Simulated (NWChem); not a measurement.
**CH2Br2 (dibromomethane): PBE0/def2-SVPD**

Wanted: energy and forces of CH2Br2 (dibromomethane). Input form: an ASE script.

Program for the calculation: NWChem 7.3.0.

1 further run of the same task is left out (set aside as unsound or not needed).

**The experiment to reproduce.**

From NIST CCCBDB, for the gas: dipole moment 1.43 D.

How close the calculation comes is told below.

## 1. The molecule

CH2Br2: 5 atoms, total charge 0, spin state singlet. As SMILES, `BrCBr`. The shape is that of a PBE0-D4/def2-TZVP optimisation.

Bond lengths: Br1–C2 1.922 Å, C2–Br3 1.922 Å, C2–H4 1.084 Å, C2–H5 1.084 Å. Angles: Br1–C2–Br3 113.8°, Br1–C2–H4 107.8°, Br1–C2–H5 107.8°, Br3–C2–H4 107.8°, Br3–C2–H5 107.8°, H4–C2–H5 112.1°.

## 2. Energy and forces at PBE0/def2-SVPD

Contents of work.xyz:

```xyz
5
CH2Br2
Br    -0.582370    -0.873340     1.500320
C     -0.105050     0.124070    -0.071970
Br     1.613500    -0.344140    -0.794330
H     -0.075830     1.173320     0.198040
H     -0.850250    -0.079900    -0.832070
```

Contents of run.py:

```python
from ase.io import read
from ase.calculators.nwchem import NWChem

atoms = read('work.xyz')

calc = NWChem(
    label='work',
    theory='dft',
    memory='2200 mb',
    basis='def2-SVPD',
    basispar='spherical bse',
    dft={'xc': 'pbe0', 'mult': '1', 'grid': 'fine', 'convergence': 'energy 1e-08', 'iterations': '100', 'mulliken': None},
)
atoms.calc = calc

forces = atoms.get_forces()
print(f"energy = {atoms.get_potential_energy():.6f} eV")
print("forces (eV/A):")
for s, f in zip(atoms.symbols, forces):
    print(f"{s:2s} {f[0]:10.5f} {f[1]:10.5f} {f[2]:10.5f}")
print("dipole (e A):", atoms.get_dipole_moment().round(4))
```

Started as:

```console
$ export ASE_NWCHEM_COMMAND="nwchem PREFIX.nwi > PREFIX.nwo"
$ python run.py
```

What it wrote:

```text
energy = -141127.096006 eV
forces (eV/A):
Br   -0.01903   -0.02175    0.04073
C     0.22245   -0.26354    0.15360
Br    0.04397   -0.00694   -0.02463
H    -0.00874    0.33214    0.06808
H    -0.23870   -0.03990   -0.23778
dipole (e A): [-0.1788  0.2111 -0.1225]
```

The calculator wrote work.nwi:

```
title "work"

permanent_dir work

scratch_dir work

start work

geometry units angstrom nocenter noautosym noautoz
  Br -5.8237000000000005e-01 -8.7334000000000001e-01 1.5003200000000001e+00
  C  -1.0505000000000000e-01 1.2407000000000000e-01 -7.1970000000000006e-02
  Br 1.6134999999999999e+00 -3.4414000000000000e-01 -7.9432999999999998e-01
  H  -7.5829999999999995e-02 1.1733199999999999e+00 1.9803999999999999e-01
  H  -8.5024999999999995e-01 -7.9899999999999999e-02 -8.3206999999999998e-01
end

memory 2200 mb

basis spherical bse noprint
   * library def2-SVPD
end

dft
  xc pbe0
  mult 1
  grid fine
  convergence energy 1e-08
  iterations 100
  mulliken
end

task dft gradient
```

work.nwo, shortened:

```text
[...]
      One electron energy =    -7920.110165811400
[... 1 line left out ...]
    Exchange-Corr. energy =     -188.178693580939
[... 6 lines left out ...]
                       DFT Final Molecular Orbital Analysis
[... 910 lines left out ...]
          Convergence on density requested:  1.00D-05
[...]
  wavefunction    = closed shell
                         DFT ENERGY GRADIENTS
    atom               coordinates                        gradient
                 x          y          z           x          y          z
   1 Br     -1.100520  -1.650373   2.835194    0.000370   0.000423  -0.000792
   2 C      -0.198516   0.234458  -0.136004   -0.004326   0.005125  -0.002987
   3 Br      3.049073  -0.650330  -1.501066   -0.000855   0.000135   0.000479
   4 H      -0.143298   2.217253   0.374241    0.000170  -0.006459  -0.001324
   5 H      -1.606740  -0.150989  -1.572384    0.004642   0.000776   0.004624
[...]
```

Run time: 38 s. Hardware: 1 thread of Intel Xeon 6975P-C (Granite Rapids), shared host; peak memory 0.13 GiB.

## 3. Outcome

Level: PBE0/def2-SVPD.

```
                quantity           value
            total energy  -5186.32516 Eh
           dipole moment          1.45 D
             HOMO energy        -8.23 eV
             LUMO energy        -1.16 eV
           HOMO–LUMO gap         7.07 eV
largest force on an atom      0.378 eV/Å
```

What this shows: The largest force is 0.38 eV/Å: the shape isn't a stationary point for this species at this level. Experiment gives 1.43 D for the dipole moment (NIST CCCBDB), so the computed value is 0.02 D (1.6 %) too high.
